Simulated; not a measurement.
# Mg: stress in a strained cell

Mg is deformed so: equal xx and yy strain of -2 %. What stress and forces result, by LAPW, PAW and all-electron datasets made for the crystal?

Program: an electronic-structure code. Level of theory: DFT LDA, scalar-relativistic. These are calculated values, not measurements.

## (1) The starting structure

Symmetry: Im-3m, No. 229, cubic system. Conventional cell: a = 2.953 Å, b = 2.953 Å, c = 2.953 Å, α = 90.00°, β = 90.00°, γ = 90.00°. Mg (site symmetry m-3m) is surrounded by 8 Mg at 2.56 Å.

Coordinates:

```cif
data_structure
_symmetry_space_group_name_H-M 'Im-3m'
_symmetry_Int_Tables_number 229
_cell_length_a 2.9530
_cell_length_b 2.9530
_cell_length_c 2.9530
_cell_angle_alpha 90.000
_cell_angle_beta 90.000
_cell_angle_gamma 90.000
_cell_volume 25.75
loop_
_atom_site_label
_atom_site_type_symbol
_atom_site_symmetry_multiplicity
_atom_site_Wyckoff_symbol
_atom_site_fract_x
_atom_site_fract_y
_atom_site_fract_z
_atom_site_occupancy
Mg1 Mg 2 a 0.00000 0.00000 0.00000 1
```

The file gives the conventional cell by its symmetry; the runs use the cell typed in the input.

## (2) After the deformation

Space group Im-3m before, I4/mmm after.

## (3) Full-potential LAPW

input.yaml

```yaml
crystal:
  lattice:
    - [-1.44697, 1.44697, 1.4765]
    - [1.44697, -1.44697, 1.4765]
    - [1.44697, 1.44697, -1.4765]
  atoms:
    - { symbol: Mg, position: [0.0, 0.0, 0.0] }
kpoints:
  mp_grid: { grid: [19, 19, 19] }
  band_path:
    path:
      - [0.0, 0.0, 0.0]
      - [0.0, 0.0, 0.5]
      - [0.25, 0.25, 0.25]
      - [0.0, 0.5, 0.0]
      - [0.0, 0.0, 0.0]
      - [0.5, 0.5, -0.5]
      - [0.4901, 0.5099, -0.4901]
      - [-0.4901, 0.4901, 0.4901]
      - [0.0, 0.0, 0.0]
    npoints: 5
scf:
  occupations: { method: fermi_dirac, width: 0.03 }
hamiltonian:
  xc: lda
  pseudopotentials: { kind: all_electron, lapw: { basis_error: 0.0005 } }
output:
  forces: true
  stress: true
  eigenvalues: true
```

The run is started by

```bash
$ dft run input.yaml --threads 1 --pin off --max-ram 3072MiB --backend cpu --events-out ev --progress --plain --runs-dir out
```

The log of the run, cut to the lines that bear on the results:

```text
LAPW: plane waves up to 7.715 Å⁻¹, error target 5.0e-4 eV per atom; small_component_spin mean_spin; Mg in spheres of 1.262 Å, 10 of its electrons in bands, Dirac shells []
[...]
Pseudopotentials: kind: all_electron
Pseudopotential: Mg, LAPW, valence charge 10, Koelling and Harmon's equation, gaussian nucleus
Functional definition: SPW92
[...]
Crystal: 1 atoms, lattice volume = 12.366 Å³
Basis set: ecut = 226.78009666091307 eV, 87 PW (Γ), exchange–correlation at level 2
Bands: 9, of which v1, the nominal top of the filled ones, is band 5 counted from 1 (4 counted from 0)
Symmetry: 16 space group operations
Space group: I4/mmm (ITA 139), of the structure as read, at distance tolerance 2.3e-5 Å
k-points: 550 of 6859
[...]
SCF iter   1: F=—  HF=-5428.055588 eV  |F-HF|=—  |Δ(HF+E_count)|=         —  Δρ=1.53e-2  dr2=1.76e-2  ethr=1.76e-4  ⟨swp⟩=3.2  Hψ=39454  notcnv=0
[...]
SCF iter   5: F=-5428.035782 eV  HF=-5428.035782 eV  |F-HF|=5.33e-10  |Δ(HF+E_count)|=   1.97e-7  Δρ=2.71e-6  dr2=4.46e-10  ethr=8.14e-10  ⟨swp⟩=2.0  Hψ=12367  notcnv=0
[...]
NSCF: frozen V_eff on 41 k-points
SCF converged after 5 iterations
Free energy (F): -5428.035782 eV
[...]
E sigma→0 (E₀):  -5428.035359 eV
Entropy (-TS):   -0.000846 eV (-0.846 meV/atom)
Fermi energy:    11.797867 eV
[...]
--- Forces (eV/Å), atoms counted from 1 ---
  atom   1  Mg    -0.00000000     0.00000000     0.00000000
[...]
--- Stress (GPa, compression-positive) ---
       64.806024       0.000000       0.000000
        0.000000      64.806024      -0.000000
        0.000000      -0.000000      64.668610
  P = ⅓ Tr σ = 64.7602 GPa (647.602 kbar)
--- Band table (eV; the first three rows and the last of 550) ---
  k-point 0: bands = ["-63.2088", "-30.4592", "-30.4589", "-30.4589", "1.7359", "29.1634", "29.1634", "29.7564", "31.9645"]
[...]
```

Wall time 10 s (1 thread of Intel Xeon 6975P-C (Granite Rapids), shared host); peak memory 0.42 GiB.

Read from it: pressure 64.76 GPa; no gap.

## (4) PAW on the default files

input.yaml

```yaml
crystal:
  lattice:
    - [-1.44697, 1.44697, 1.4765]
    - [1.44697, -1.44697, 1.4765]
    - [1.44697, 1.44697, -1.4765]
  atoms:
    - { symbol: Mg, position: [0.0, 0.0, 0.0] }
kpoints:
  mp_grid: { grid: [19, 19, 19] }
scf:
  occupations: { method: fermi_dirac, width: 0.03 }
hamiltonian:
  xc: lda
  pseudopotentials: { kind: paw }
output:
  forces: true
  stress: true
  eigenvalues: true
  efg: { contact_densities: true }
  write_density: true
  write_potential: true
  elf: true
  volumetric_format: npy
```

The run is started by

```bash
$ dft run input.yaml --threads 1 --pin off --max-ram 3072MiB --backend cpu --events-out ev --progress --plain --runs-dir out
```

The log of the run, cut to the lines that bear on the results:

```text
[...]
Pseudopotentials: kind: paw
Pseudopotential: Mg, paw, valence charge 10, recommended cutoff 420 eV (normal)
[... 1 set-up line as earlier in the session ...]
[...]
Crystal: 1 atoms, lattice volume = 12.366 Å³
Basis set: ecut = 420 eV, 233 PW (Γ)
Bands: 9, of which v1, the nominal top of the filled ones, is band 5 counted from 1 (4 counted from 0)
[... 2 set-up lines as earlier in the session ...]
k-points: 550 of 6859
[...]
SCF iter   1: F=—  HF=-1900.404160 eV  |F-HF|=—  |Δ(HF+E_count)|=         —  Δρ=9.17e-3  dr2=2.94e-3  ethr=1.77e-3  ⟨swp⟩=5.8  Hψ=35022  notcnv=0
[...]
SCF iter   6: F=-1900.399187 eV  HF=-1900.399187 eV  |F-HF|=9.09e-13  |Δ(HF+E_count)|=  1.92e-10  Δρ=1.74e-7  dr2=6.79e-13  ethr=1.13e-12  ⟨swp⟩=4.0  Hψ=21157  notcnv=0
[...]
SCF converged after 6 iterations
Free energy (F): -1900.399187 eV
[...]
E sigma→0 (E₀):  -1900.398764 eV
Entropy (-TS):   -0.000847 eV (-0.847 meV/atom)
Fermi energy:    12.275571 eV
[...]
--- Forces (eV/Å), atoms counted from 1 ---
  atom   1  Mg     0.00000000     0.00000000     0.00000000
[...]
--- Stress (GPa, compression-positive) ---
       64.703069       0.000000       0.000000
        0.000000      64.703069      -0.000000
        0.000000       0.000000      64.566280
  P = ⅓ Tr σ = 64.6575 GPa (646.575 kbar)
--- PAW observables at the nuclei: V_zz in 10²¹ V/m², potentials from the cell's mean, atoms counted from 1 ---
  atom   1  Mg V_zz =    +0.033872   η = 0.0000   by run symmetry: allowed
            electrostatic potential = -1105.523035 V   contact ρ = 7720.166272 e/Å³
--- Band table (eV; the first three rows and the last of 550) ---
  k-point 0: bands = ["-62.7207", "-29.9754", "-29.9751", "-29.9751", "2.2144", "29.6083", "29.6083", "30.2005", "32.4198"]
[...]
```

Wall time 3.3 s (1 thread of Intel Xeon 6975P-C (Granite Rapids), shared host); peak memory 0.37 GiB.

In short: pressure 64.66 GPa; no gap; Vzz Mg 0.03 (η = 0.00) (10²¹ V/m²).

The fields are shown in the conventional cell of this run's space group, carried over from its grid by interpolation.

Density in a lattice plane of the grid's cell (edges 2.89 and 2.95 Å, at 0.000 of the third edge), which holds Mg.

Values in e/Å³, 12 rows by 12 columns:
```
20.03 12.99  3.81  0.58  0.21  0.19  0.20  0.19  0.21  0.57  3.80 12.98
 5.62  3.54  1.04  0.28  0.20  0.20  0.20  0.19  0.20  0.28  1.03  3.53
 0.45  0.35  0.24  0.20  0.19  0.20  0.20  0.20  0.19  0.20  0.24  0.35
 0.21  0.20  0.19  0.19  0.19  0.20  0.20  0.20  0.19  0.19  0.19  0.20
 0.19  0.19  0.19  0.20  0.20  0.20  0.20  0.20  0.20  0.19  0.19  0.19
 0.19  0.19  0.20  0.20  0.20  0.20  0.20  0.20  0.20  0.20  0.20  0.19
 0.19  0.19  0.19  0.19  0.20  0.20  0.20  0.20  0.20  0.20  0.19  0.19
 0.21  0.20  0.19  0.19  0.19  0.20  0.20  0.20  0.19  0.19  0.19  0.20
 0.45  0.35  0.24  0.20  0.19  0.20  0.20  0.20  0.19  0.20  0.24  0.35
 5.62  3.53  1.03  0.28  0.20  0.19  0.20  0.20  0.20  0.28  1.04  3.54
20.03 12.98  3.80  0.57  0.21  0.19  0.20  0.19  0.21  0.58  3.81 12.99
31.33 20.57  6.16  0.86  0.22  0.19  0.20  0.19  0.22  0.86  6.16 20.57
```
Columns run along the first of these edges and rows up along the second, over one cell in 12 and 12 even steps from the bottom left corner. Atoms in the plane (fractional): Mg at (0.00, 0.00).

ELF in the same plane.

Values, 12 rows by 12 columns:
```
0.28 0.36 0.36 0.16 0.18 0.49 0.64 0.49 0.18 0.16 0.35 0.36
0.38 0.35 0.22 0.11 0.28 0.56 0.65 0.56 0.28 0.11 0.22 0.35
0.15 0.12 0.09 0.20 0.46 0.63 0.66 0.63 0.46 0.20 0.09 0.12
0.16 0.19 0.29 0.46 0.59 0.64 0.65 0.65 0.59 0.46 0.29 0.19
0.48 0.51 0.57 0.62 0.64 0.64 0.64 0.64 0.64 0.62 0.57 0.51
0.63 0.64 0.65 0.66 0.65 0.64 0.63 0.64 0.65 0.66 0.65 0.64
0.48 0.51 0.57 0.62 0.64 0.64 0.64 0.64 0.64 0.62 0.57 0.51
0.16 0.19 0.29 0.46 0.59 0.65 0.65 0.64 0.59 0.46 0.29 0.19
0.15 0.12 0.09 0.20 0.46 0.63 0.66 0.63 0.46 0.20 0.09 0.12
0.38 0.35 0.22 0.11 0.28 0.56 0.65 0.56 0.28 0.11 0.22 0.35
0.28 0.36 0.35 0.16 0.18 0.49 0.64 0.49 0.18 0.16 0.36 0.36
0.18 0.27 0.38 0.20 0.15 0.46 0.63 0.46 0.15 0.20 0.38 0.27
```
Columns run along the first of these edges and rows up along the second, over one cell in 12 and 12 even steps from the bottom left corner. Atoms in the plane (fractional): Mg at (0.00, 0.00).

Both are smooth fields of the valence electrons: close to the nuclei they are not physical.

Outside the cores ELF peaks at 0.66 between the atoms, 1.6 Å from Mg.

## (5) All-electron PAW on datasets made for the crystal

input.yaml, as its differences from that of step 4:

```diff
@@ -13,3 +13,3 @@
   xc: lda
-  pseudopotentials: { kind: paw }
+  pseudopotentials: { kind: all_electron, datasets: crystal }
 output:
@@ -19,5 +19 @@
   efg: { contact_densities: true }
-  write_density: true
-  write_potential: true
-  elf: true
-  volumetric_format: npy
```

The run is started by

```bash
$ dft run input.yaml --threads 1 --pin off --max-ram 3072MiB --backend cpu --events-out ev --progress --plain --runs-dir out
```

The log of the run, cut to the lines that bear on the results:

```text
[...]
[... 1 set-up line as earlier in the session ...]
Pseudopotential: Mg, paw, valence charge 10, recommended cutoff 160 eV (normal), Koelling and Harmon's equation, gaussian nucleus
[... 1 set-up line as earlier in the session ...]
[...]
Crystal: 1 atoms, lattice volume = 12.366 Å³
Basis set: ecut = 160 eV, 55 PW (Γ)
Bands: 5, of which v1, the nominal top of the filled ones, is band 1 counted from 1 (0 counted from 0)
[... 2 set-up lines as earlier in the session ...]
k-points: 550 of 6859
[...]
SCF iter   1: F=—  HF=-5428.116982 eV  |F-HF|=—  |Δ(HF+E_count)|=         —  Δρ=2.23e-2  dr2=5.84e-2  ethr=2.88e-3  ⟨swp⟩=3.1  Hψ=17343  notcnv=0
[...]
SCF iter   6: F=-5428.035831 eV  HF=-5428.035831 eV  |F-HF|=8.98e-10  |Δ(HF+E_count)|=   3.38e-8  Δρ=1.22e-6  dr2=7.50e-11  ethr=9.39e-10  ⟨swp⟩=2.2  Hψ=3449  notcnv=0  defer=2
[...]
Fermi energy:    11.797885 eV
[...]
  The terms above E_closure are by the made datasets' own strengths, without shells solved beside the bands.
--- Forces (eV/Å), atoms counted from 1 ---
  atom   1  Mg     0.00000000     0.00000000    -0.00000000
[...]
--- Stress (GPa, compression-positive) ---
       64.804875      -0.000000       0.000000
       -0.000000      64.804875       0.000000
       -0.000000      -0.000000      64.667726
  P = ⅓ Tr σ = 64.7592 GPa (647.592 kbar)
  It holds what live shells' own plane waves past their cutoff add
--- PAW observables at the nuclei: V_zz in 10²¹ V/m², potentials from the cell's mean, atoms counted from 1 ---
  atom   1  Mg V_zz =    +0.036932   η = 0.0000   by run symmetry: allowed
            electrostatic potential = -1103.455523 V   contact ρ = 7724.367108 e/Å³
--- Band table (eV; the first three rows and the last of 550) ---
  k-point 0: bands = ["1.7359", "29.1636", "29.1636"]
[...]
```

It took 3.9 s on 1 thread of Intel Xeon 6975P-C (Granite Rapids), shared host; peak memory 0.34 GiB.

In short: pressure 64.76 GPa; no gap; Vzz Mg 0.04 (η = 0.00) (10²¹ V/m²).

## (6) Side by side

Stress (GPa, compression positive):

| method | xx | yy | zz | yz | xz | xy |
| --- | --- | --- | --- | --- | --- | --- |
| LAPW | 64.81 | 64.81 | 64.67 | 0.00 | 0.00 | 0.00 |
| PAW | 64.70 | 64.70 | 64.57 | 0.00 | 0.00 | 0.00 |
| crystal datasets | 64.80 | 64.80 | 64.67 | 0.00 | 0.00 | 0.00 |

| method | pressure (GPa) | Vzz Mg (10²¹ V/m²) | SCF cycles, all passes |
| --- | --- | --- | --- |
| LAPW | 64.76 | – | 5 |
| PAW | 64.66 | 0.03 | 6 |
| crystal datasets | 64.76 | 0.04 | 6 |

## (7) Summary of results

| quantity | value |
| --- | --- |
| pressure | LAPW 64.76, PAW 64.66, crystal datasets 64.76 GPa |
| largest shear or deviatoric stress (LAPW) | 0.09 GPa |

**Reading.** The largest part of the stress beyond the pressure is 0.09 GPa in size, in the zz component. No run of the undeformed cell stands beside it, so the pressure holds what the given cell had before the change. PAW: stress within 0.10 GPa of LAPW. Crystal datasets: stress within 0.01 GPa of LAPW.
